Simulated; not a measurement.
**BiTeBr under changes of volume**

One of the cells (36.500 Å³/atom); the others are scaled copies at fixed shape and fractional positions:

```xyz
3
Lattice="4.3096 0.0000 0.0000 -2.1548 3.7322 0.0000 0.0000 0.0000 6.8078" Properties=species:S:1:pos:R:3 pbc="T T T"
Bi    0.0000    0.0000    0.0419
Te    0.0000    2.4882    1.7764
Br    2.1548    1.2441    4.9896
```

The cell is a database's computed one.

* Program: an electronic-structure code
* Functional: PBE
* Potentials or basis: built-in PAW
* Cutoff: 420 eV (not typed: the program's choice for these potentials)
* k mesh: 7 × 7 × 4
* Occupations: fermi-dirac, width 0.05 eV
* Spin: no spin polarisation

```tsv
volume (Å³/atom)	energy over the lowest point (meV/atom)	pressure (GPa)	gap on the mesh (eV)	largest force (eV/Å)
34.310	34.58	3.9	1.29	0.686
35.040	19.27	2.8	1.29	0.480
35.770	8.73	1.8	1.29	0.288
36.500	?	?	?	?
37.230	0.00	0.1	1.28	0.054
37.960	0.99	-0.6	1.28	0.207
38.690	5.05	-1.2	1.27	0.349
```

Question: What does the run at 36.500 Å³/atom give?

Answer: Energy over the lowest point 2.45 meV/atom; pressure 0.9 GPa; gap on the mesh 1.29 eV; largest force 0.111 eV/Å.

Worked out: A Birch-Murnaghan fit of order 3 (a polynomial in V^(-2/3)) to the other rows has its minimum at 37.37 Å³/atom with B0 = V·E''(V) = 38 GPa and B' = 4.6 at fixed shape and positions, which overstates the stiffness. It gives 2.45 meV/atom at 36.500 Å³/atom, against the run's 2.45, and -dE/dV = 0.9 GPa, against 0.9. 

Energies are extrapolated to zero smearing.

Caveats: odd divisions of the mesh miss points on the zone boundary, where band edges often lie, so the gap on the mesh can be too wide; spin-orbit coupling is left out, which as a rule narrows the gap of such compounds by several tenths of an eV; this functional lacks dispersion, which binds the layers, so the pressure and a relaxed spacing across them are unreliable.

A mesh can miss the band edges.

Timing: 7 timed runs behind this (PBE single point; inputs of 3 atoms) took 4.3 to 7.2 s of wall time each (median 5.7 s), on 2 threads of Intel Xeon at 2.7 GHz. Launch command: `dft run input.yaml --threads 2 --pin off --max-ram 5120MiB --backend cpu --events-out ev --progress --plain --runs-dir out`. The hosts were shared, and the program was a development build.
